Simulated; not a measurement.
# LiVO2: magnetic order and moments, part 2 of 4

This session on LiVO2 sets out to find which magnetic order is lowest.

DFT PBE, scalar-relativistic, plane waves, PAW for the base; runs at other levels say so in their headings and inputs. Steps at another level of theory say so in their titles or inputs.

## 4. Relaxing from the start: ferromagnetic

input.yaml reads:

```yaml
crystal:
  lattice:
    - [1.4186513254, 0.8190587246, 4.92447]
    - [-1.4186513254, 0.8190587246, 4.92447]
    - [0.0, -1.6381174492, 4.92447]
  atoms:
    - { symbol: Li, position: [0.0, 0.0, 0.0] }
    - { symbol: V, position: [0.5, 0.5, 0.5], spin: 2.0 }
    - { symbol: O, position: [0.2418, 0.2418, 0.2418] }
    - { symbol: O, position: [0.7582, 0.7582, 0.7582] }
basis:
  ecutwfc: 420
kpoints:
  mp_grid: { grid: [18, 18, 18] }
hamiltonian:
  xc: pbe
scf:
  occupations: { method: gaussian, width: 0.1 }
  lower_state_search: "off"
output:
  forces: true
  stress: true
  eigenvalues: true
  populations: true
  write_density: true
  write_potential: true
  elf: true
  volumetric_format: npy
magnetization:
  spin_polarized: true
relax:
  adjacent_minimum: "off"
  f_tol: 0.01
  max_steps: 60
  cell: { stress_tol: 0.05 }
```

On the command line:

```
dft run input.yaml --threads 1 --pin off --max-ram 2560MiB --backend cpu --events-out ev --progress --plain --runs-dir out
```

The log of the run:

```text
Warning: RAYON_NUM_THREADS=1 ignored (pool sized by the plan → 1); use --threads N
basis.fft_grid_basis auto: the FFT boxes are laid along the combinations [[1, -1, 0], [0, 1, 0], [0, -1, 1]] of the cell's own vectors, 2.837, 5.190 and 2.837 Å long. The dense box has 20×36×20 points. Along the cell's own vectors, as sized, it would have 36×36×36, 3.24 times as many. Of the 12 symmetry operations that the crystal satisfies within crystal.symmetry.tolerance (time reversal apart; of a slab, those that keep its plane) the dense box along the cell's own vectors carries 12, and the one as laid loses 8 of those. basis.fft_grid_basis: typed keeps the cell's own vectors: state it where this run's energies or levels are differenced outside the engine with another run's, or held beside a run that keeps those vectors. Those combinations have planes normal to reciprocal vector 3, as the cell's own vectors have. Each planar average written beside output.write_density, output.write_potential has a row for each plane of the box: 20. The volumetric files lie along those combinations, not along the cell's own vectors: a cube or XSF file states them, and fields.json those of NumPy files.
Engine: dft, x86_64-unknown-linux-gnu
Pseudopotentials: kind: paw
Pseudopotential: Li, paw, valence charge 3, recommended cutoff 420 eV (normal), Li.paw
Pseudopotential: V, paw, valence charge 13, recommended cutoff 420 eV (normal), V.paw
Pseudopotential: O, paw, valence charge 6, recommended cutoff 420 eV (normal), O.paw
Functional definition: PBE
  parameter kappa = 0.804
  parameter beta = 0.06672455060314922
  exchange = pbe_x(kappa = kappa, mu = beta*pi^2/3)
  correlation = pbe_c(beta = beta)
Crystal: 4 atoms, lattice volume = 34.332 Å³
Basis set: ecut = 420 eV, 671 PW (Γ), FFT grids on a1−a2, a2, −a2+a3, exchange–correlation on 40×72×40 points (8 copies of the dense FFT grid, shifted against one another)
Bands: 19, of which v1, the nominal top of the filled ones, is band 14 counted from 1 (13 counted from 0)
Symmetry: 12 space group operations
Space group: R-3m (ITA 166), of the structure as read, at distance tolerance 3.3e-5 Å
Magnetic group: BNS 166.97 (UNI 1327), of the structure as read, at distance tolerance 3.3e-5 Å
k-points: 580 of 5832
Non-local potential: Li, projectors of the file, l = 0: 3, l = 1: 2, l = 2: 1
Non-local potential: V, projectors of the file, l = 0: 3, l = 1: 2, l = 2: 3, l = 3: 1
Non-local potential: O, projectors of the file, l = 0: 2, l = 1: 2, l = 2: 1
PAW form: soft (Blöchl's): semilocal exchange-correlation on the pseudo side does not see the compensation charge
PAW one-centre angular grid: Li, 110 points (default); XC on 64 Gauss nodes
PAW one-centre angular grid: V, 590 points (default); XC on 64 Gauss nodes
PAW one-centre angular grid: O, 110 points (default); XC on 64 Gauss nodes
Initial density: superposition of atomic densities (chi_scale 0.1, normalization cell, long waves kept (reshape's long-wave potential 0.07 eV rms))
Starting moments: Σ|m| = 2 μB on 1 of 4 sites
Initial wavefunctions: pseudopotential atomic-orbital guess
Functional: x = pbe(κ = 0.804, μ = 0.2195149727645171), c = pbe(β = 0.06672455060314922)
SCF iter   1: F=—  HF=-4256.536855 eV  |F-HF|=—  |Δ(HF+E_count)|=         —  Δρ=7.27e-2 (↑6.71e-2 ↓7.27e-2)  dr2=7.50e0  dr2_m=1.06e-1  M=1.892 μB ∫|m|=1.940 μB  β_m=0.30  ethr=3.10e-3  ⟨swp⟩=4.7  Hψ=85019  notcnv=0
preconditioner: auto → Kerker (q_TF=auto, 2.637 Å⁻¹)  [metal: Δε(μ)=0.001 eV  Ē_g=10.397 eV  σ=0.100 eV  W_gap=0.01  n_scr=10 (ndim 8)  ℏωp=26.9 eV  f_vac=0.000  D(μ)=2.38/eV (n_scr^D=28)]
spin=Collinear: Kerker preconditioning applied to the charge; magnetization (m = ρ↑ − ρ↓) channel mixes plain (no charge-response kernel on spin).
SCF iter   2: F=—  HF=-4255.740329 eV  |F-HF|=—  |Δ(HF+E_count)|=   7.97e-1  Δρ=3.45e-2 (↑2.53e-2 ↓3.45e-2)  dr2=8.17e-1  dr2_m=1.51e-1  M=1.734 μB ∫|m|=1.752 μB  β_m=0.30  ethr=3.10e-3  ⟨swp⟩=2.3  Hψ=50757  notcnv=0  defer=552
SCF iter   3: F=—  HF=-4255.746320 eV  |F-HF|=—  |Δ(HF+E_count)|=   5.99e-3  Δρ=2.47e-2 (↑2.09e-2 ↓2.47e-2)  dr2=4.10e-1  dr2_m=1.03e-1  M=1.701 μB ∫|m|=1.715 μB  β_m=0.30  ethr=2.92e-3  ⟨swp⟩=2.0  Hψ=30591  notcnv=0  defer=552
SCF iter   4: F=—  HF=-4255.751784 eV  |F-HF|=—  |Δ(HF+E_count)|=   5.46e-3  Δρ=2.16e-2 (↑2.16e-2 ↓1.50e-2)  dr2=5.88e-2  dr2_m=9.42e-2  M=1.620 μB ∫|m|=1.633 μB  β_m=0.30  ethr=1.47e-3  ⟨swp⟩=2.0  Hψ=35413  notcnv=0  defer=552
SCF iter   5: F=—  HF=-4255.769936 eV  |F-HF|=—  |Δ(HF+E_count)|=   1.82e-2  Δρ=1.21e-2 (↑1.17e-2 ↓1.21e-2)  dr2=1.09e-2  dr2_m=4.33e-2  M=1.631 μB ∫|m|=1.643 μB  β_m=1.00  ethr=2.10e-4  ⟨swp⟩=2.2  Hψ=43304  notcnv=0  defer=552
SCF iter   6: F=—  HF=-4255.786516 eV  |F-HF|=—  |Δ(HF+E_count)|=   1.66e-2  Δρ=2.30e-3 (↑2.30e-3 ↓2.22e-3)  dr2=4.50e-3  dr2_m=3.58e-4  M=1.642 μB ∫|m|=1.654 μB  β_m=0.30  ethr=3.89e-5  ⟨swp⟩=2.0  Hψ=39433  notcnv=0  defer=552
SCF iter   7: F=—  HF=-4255.789270 eV  |F-HF|=—  |Δ(HF+E_count)|=   2.75e-3  Δρ=1.90e-3 (↑1.90e-3 ↓1.86e-3)  dr2=8.33e-4  dr2_m=7.46e-4  M=1.626 μB ∫|m|=1.638 μB  β_m=0.30  ethr=1.61e-5  ⟨swp⟩=2.0  Hψ=42918  notcnv=0  defer=552
Mixer restart at iter 7: flushing history
spin-set hold released at iteration 7 (site moments contracting): the magnetisation degrees of freedom join the quasi-Newton model from the next iteration; the mixer history was flushed
SCF iter   8: F=—  HF=-4255.789726 eV  |F-HF|=—  |Δ(HF+E_count)|=   4.56e-4  Δρ=1.72e-3 (↑1.35e-3 ↓1.72e-3)  dr2=4.64e-4  dr2_m=5.94e-4  M=1.622 μB ∫|m|=1.633 μB  β_m=0.65  ethr=2.98e-6  ⟨swp⟩=2.0  Hψ=26210  notcnv=0  defer=552
SCF iter   9: F=—  HF=-4255.791101 eV  |F-HF|=—  |Δ(HF+E_count)|=   1.37e-3  Δρ=1.65e-3 (↑1.65e-3 ↓9.71e-4)  dr2=2.10e-4  dr2_m=5.22e-4  M=1.594 μB ∫|m|=1.605 μB  β_m=0.82  ethr=1.66e-6  ⟨swp⟩=2.0  Hψ=40794  notcnv=0  defer=552
SCF iter  10: F=—  HF=-4255.791360 eV  |F-HF|=—  |Δ(HF+E_count)|=   2.59e-4  Δρ=1.01e-3 (↑7.93e-4 ↓1.01e-3)  dr2=1.45e-4  dr2_m=2.17e-4  M=1.577 μB ∫|m|=1.587 μB  β_m=0.91  ethr=7.52e-7  ⟨swp⟩=2.0  Hψ=35646  notcnv=0  defer=552
SCF iter  11: F=—  HF=-4255.791607 eV  |F-HF|=—  |Δ(HF+E_count)|=   2.47e-4  Δρ=8.58e-4 (↑8.58e-4 ↓5.81e-4)  dr2=1.44e-4  dr2_m=1.28e-4  M=1.550 μB ∫|m|=1.560 μB  β_m=0.96  ethr=5.16e-7  ⟨swp⟩=2.0  Hψ=34229  notcnv=0  defer=552
SCF iter  12: F=—  HF=-4255.791834 eV  |F-HF|=—  |Δ(HF+E_count)|=   2.27e-4  Δρ=3.41e-4 (↑2.87e-4 ↓3.41e-4)  dr2=3.49e-5  dr2_m=2.32e-5  M=1.510 μB ∫|m|=1.520 μB  β_m=0.98  ethr=5.13e-7  ⟨swp⟩=2.0  Hψ=37945  notcnv=0  defer=552
SCF iter  13: F=—  HF=-4255.791935 eV  |F-HF|=—  |Δ(HF+E_count)|=   1.00e-4  Δρ=7.17e-5 (↑6.35e-5 ↓7.17e-5)  dr2=1.69e-6  dr2_m=9.73e-7  M=1.470 μB ∫|m|=1.480 μB  β_m=0.99  ethr=1.25e-7  ⟨swp⟩=2.0  Hψ=38709  notcnv=0  defer=552
SCF iter  14: F=—  HF=-4255.791938 eV  |F-HF|=—  |Δ(HF+E_count)|=   2.91e-6  Δρ=3.23e-5 (↑3.23e-5 ↓2.49e-5)  dr2=8.05e-7  dr2_m=4.76e-8  M=1.463 μB ∫|m|=1.473 μB  β_m=0.99  ethr=6.05e-9  ⟨swp⟩=2.0  Hψ=38179  notcnv=0  defer=552
iter 15 did not close the SCF: its close was put off for a magnetic moment that had not settled (scf_convergence_deferred on its scf_iter line)
SCF iter  15: F=-4255.791938 eV  HF=-4255.791938 eV  |F-HF|=2.28e-8  |Δ(HF+E_count)|=   3.87e-8  Δρ=1.24e-5 (↑1.24e-5 ↓5.08e-6)  dr2=5.14e-8  dr2_m=1.29e-8  M=1.463 μB ∫|m|=1.472 μB  β_m=0.93  ethr=3.57e-10  ⟨swp⟩=8.0  Hψ=128505  notcnv=0
iter 16 did not close the SCF: its close was put off until two iterations running show no level that it waits for move by more than its bar (scf_convergence_deferred on its scf_iter line)
SCF iter  16: F=-4255.791938 eV  HF=-4255.791938 eV  |F-HF|=4.41e-10  |Δ(HF+E_count)|=   1.27e-8  Δρ=4.50e-6 (↑4.50e-6 ↓2.51e-6)  dr2=5.31e-9  dr2_m=2.91e-9  M=1.463 μB ∫|m|=1.472 μB  β_m=0.97  ethr=1.84e-10  ⟨swp⟩=4.7  Hψ=113364  notcnv=0
SCF iter  17: F=-4255.791938 eV  HF=-4255.791938 eV  |F-HF|=2.27e-10  |Δ(HF+E_count)|=   5.90e-9  Δρ=1.13e-6 (↑1.13e-6 ↓4.92e-7)  dr2=3.72e-10  dr2_m=1.01e-10  M=1.463 μB ∫|m|=1.473 μB  ethr=1.89e-11  ⟨swp⟩=4.7  Hψ=108149  notcnv=0
SCF 1 converged in 17 iterations: F = -4255.791938 eV  dr2 = 3.72e-10
relax step   1: F+E_penalty+E_count = -4255.79193754 eV  Δ(F+E_penalty+E_count) = +0.000e0 eV  max|allowed force component| = 1.415e0 eV/Å  Δτ_max = 0.0000 Å  P = +10.438 GPa  Ω = 34.332 Å³  (17 SCF iters, dr2 threshold 1.00e-7 eV, accepted)
[... from here on, the SCF cycles and remarks between the steps are left out ...]
relax step   2: F+E_penalty+E_count = -4255.87588947 eV  Δ(F+E_penalty+E_count) = -8.395e-2 eV  max|allowed force component| = 5.441e-1 eV/Å  Δτ_max = 0.0339 Å  P = +3.637 GPa  Ω = 34.751 Å³  energy of the carried Pulay correction = -1.883e-3 eV  (10 SCF iters, dr2 threshold 4.00e-7 eV, accepted)
relax step   3: F+E_penalty+E_count = -4255.89045989 eV  Δ(F+E_penalty+E_count) = -1.457e-2 eV  max|allowed force component| = 2.394e-2 eV/Å  Δτ_max = 0.0227 Å  P = -0.399 GPa  Ω = 34.926 Å³  energy of the carried Pulay correction = -2.663e-3 eV  (9 SCF iters, dr2 threshold 4.00e-7 eV, accepted)
relax step   4: F+E_penalty+E_count = -4255.89137486 eV  Δ(F+E_penalty+E_count) = -9.150e-4 eV  max|allowed force component| = 6.709e-5 eV/Å  Δτ_max = 0.0031 Å  P = -0.536 GPa  Ω = 34.827 Å³  energy of the carried Pulay correction = -2.223e-3 eV  (8 SCF iters, dr2 threshold 4.00e-7 eV, accepted)
relax step   5: F+E_penalty+E_count = -4255.75264411 eV  Δ(F+E_penalty+E_count) = +1.387e-1 eV  max|allowed force component| = 9.792e-1 eV/Å  Δτ_max = 0.0817 Å  P = +7.015 GPa  Ω = 31.830 Å³  energy of the carried Pulay correction = +1.175e-2 eV  (16 SCF iters, dr2 threshold 4.00e-7 eV, rejected (line search))
relax step   6: F+E_penalty+E_count = -4255.88139838 eV  Δ(F+E_penalty+E_count) = +9.976e-3 eV  max|allowed force component| = 1.065e-1 eV/Å  Δτ_max = 0.0040 Å  P = -1.907 GPa  Ω = 34.602 Å³  energy of the carried Pulay correction = -1.213e-3 eV  (24 SCF iters, rejected (line search))
relax step   7: F+E_penalty+E_count = -4255.87814909 eV  Δ(F+E_penalty+E_count) = +1.323e-2 eV  max|allowed force component| = 3.936e-2 eV/Å  Δτ_max = 0.0020 Å  P = -2.756 GPa  Ω = 34.714 Å³  energy of the carried Pulay correction = -1.719e-3 eV  (16 SCF iters, rejected (line search))
relax step   8: F+E_penalty+E_count = -4255.87608312 eV  Δ(F+E_penalty+E_count) = +1.529e-2 eV  max|allowed force component| = 6.260e-3 eV/Å  Δτ_max = 0.0010 Å  P = -3.174 GPa  Ω = 34.771 Å³  energy of the carried Pulay correction = -1.971e-3 eV  (14 SCF iters, rejected (line search))
Crystal: 4 atoms, lattice volume = 34.799 Å³
iter 1 solved again at ethr=3.15e-8 eV; its pass at ethr=3.10e-3 eV (dr2=8.82e-6 eV) is discarded
SCF iter   1: F=—  HF=-4255.874942 eV  |F-HF|=—  |Δ(HF+E_count)|=         —  Δρ=1.09e-4 (↑7.28e-5 ↓1.09e-4)  dr2=8.09e-6  dr2_m=8.42e-7  M=-0.001 μB ∫|m|=0.001 μB  β_m=0.30  ethr=3.15e-8  ⟨swp⟩=2.3  Hψ=107121  notcnv=0
preconditioner: auto → Kerker (q_TF=auto, 2.631 Å⁻¹)  [metal: Δε(μ)=0.000 eV  Ē_g=10.909 eV  σ=0.100 eV  W_gap=0.00  n_scr=10 (ndim 8)  ℏωp=26.7 eV  f_vac=0.000  D(μ)=2.33/eV (n_scr^D=28)]
spin=Collinear: Kerker preconditioning applied to the charge; magnetization (m = ρ↑ − ρ↓) channel mixes plain (no charge-response kernel on spin).
SCF iter   2: F=—  HF=-4255.874946 eV  |F-HF|=—  |Δ(HF+E_count)|=   3.97e-6  Δρ=7.01e-5 (↑4.41e-5 ↓7.01e-5)  dr2=4.57e-6  dr2_m=4.52e-7  M=-0.001 μB ∫|m|=0.001 μB  β_m=0.54  ethr=2.89e-8  ⟨swp⟩=1.0  Hψ=22040  notcnv=0
SCF iter   3: F=—  HF=-4255.874941 eV  |F-HF|=—  |Δ(HF+E_count)|=   4.77e-6  Δρ=2.61e-5 (↑1.98e-5 ↓2.61e-5)  dr2=1.04e-6  dr2_m=3.78e-8  M=-0.001 μB ∫|m|=0.001 μB  β_m=0.57  ethr=1.63e-8  ⟨swp⟩=2.8  Hψ=34465  notcnv=0
Step cancelled. What follows is not a result of the run: it is the report of the last solve that finished, which converged after 14 SCF iterations.
Magnetization: 0.0000 μB (14.0000 up, 14.0000 down)
Absolute magnetization: 0.0000 μB (∫|ρ↑−ρ↓|, with the PAW one-centre terms)
Spin contamination: 0.0000 ħ² per cell (⟨S²⟩ above its minimum at these occupations)
Per-site moments (μB) at R_I (Å): [(-9.993563186492711e-11, 0.8652751468017588), (2.3194531214665734e-6, 0.8336615180869275), (-1.3117534044791073e-7, 0.833661518086928), (-1.3117534043511984e-7, 0.8336615180869275)]
Free energy (F): -4255.876083 eV
Harris-Foulkes:  -4255.876083 eV  (|F-HF|=2.73e-12)
Internal energy: -4255.864460 eV  (E = F + TS)
E sigma→0 (E₀):  -4255.870271 eV
Entropy (-TS):   -0.011624 eV (-2.906 meV/atom)
Fermi energy:    11.871478 eV
--- Per-component energies (eV) ---
  E_band       = -270.858364
  E_kinetic    = 710.488576
  E_local      = -2018.583581  (includes V_loc(G=0)·N_el)
  E_nonlocal   = 15.942362
  E_hartree    = 835.354365
  E_xc         = -290.051805
  E_vxc        = -369.325799  (∫ρ·V_xc dr)
  E_paw        = -1448.967513  (= ΣΔE_a)
  E_vpaw       = -280.093837  (= ΣTr[D̂ρ^β])
  E_aug_tail   = 0.005176  (compensation charges beyond the density's cutoff)
  E_ewald      = -2060.052039
  E_smearing   = -0.011624  (= −TS)
  E_closure    = 0.000000  (closes the sum)
  Σ components = -4255.876083   (vs F -4255.876083, Δ=0.00e0)
--- Forces (eV/Å), atoms counted from 1 ---
  atom   1  Li     0.00000000     0.00000000     0.00000000
  atom   2  V      0.00000000     0.00000000     0.00000000
  atom   3  O      0.00000000    -0.00000000     0.00625979
  atom   4  O     -0.00000000     0.00000000    -0.00625979
  max |Σ_I F_I| component: 9.25e-18 eV/Å
--- Stress (GPa, compression-positive) ---
       -5.058218       0.000000       0.000000
        0.000000      -5.058218      -0.000000
        0.000000      -0.000000      -1.551375
  P = ⅓ Tr σ = -3.8893 GPa (-38.893 kbar)
--- Band table (eV; the first three rows and the last of 1160) ---
  k-point 0 ↑: bands = ["-53.4770", "-33.9059", "-27.3021", "-27.1440", "-27.1440", "-8.7523", "-7.5372", "4.0071", "6.4896", "6.4896", "8.1241", "8.6950", "8.6950", "11.6422", "11.6422", "11.9971", "14.4042", "14.4042", "16.1615"]
  k-point 1 ↑: bands = ["-53.4750", "-33.9048", "-27.2988", "-27.1588", "-27.1471", "-8.7162", "-7.5366", "4.0584", "6.3741", "6.5033", "8.1808", "8.5075", "8.6293", "11.6465", "11.7084", "12.0178", "14.3313", "14.4047", "16.3008"]
  k-point 2 ↑: bands = ["-53.4692", "-33.9019", "-27.2893", "-27.2012", "-27.1561", "-8.6118", "-7.5346", "4.2077", "6.1098", "6.5383", "8.0059", "8.2659", "8.4619", "11.6140", "11.8803", "12.1054", "14.1890", "14.4097", "16.6880"]
  k-point 579 ↓: bands = ["-53.4770", "-33.9063", "-27.3016", "-27.1441", "-27.1441", "-8.5949", "-7.7474", "4.9952", "6.5294", "6.5294", "6.6096", "8.6247", "8.6247", "11.6583", "11.6583", "12.2032", "14.3981", "14.3981", "17.1731"]
End of that report.
Error: SIGTERM received: cancelled by the caller after 3 completed SCF iterations
```

Run time: 8.7 min. Hardware: 1 thread of Intel Xeon at 2.60GHz (Ice Lake), shared host.

The run hit its time limit, so its numbers aren't used.

Stopped at the time limit and not shown: antiferromagnetic, doubled cell, propagation vector (0, 1/2, 1/2).

[end of part 2 of 4]
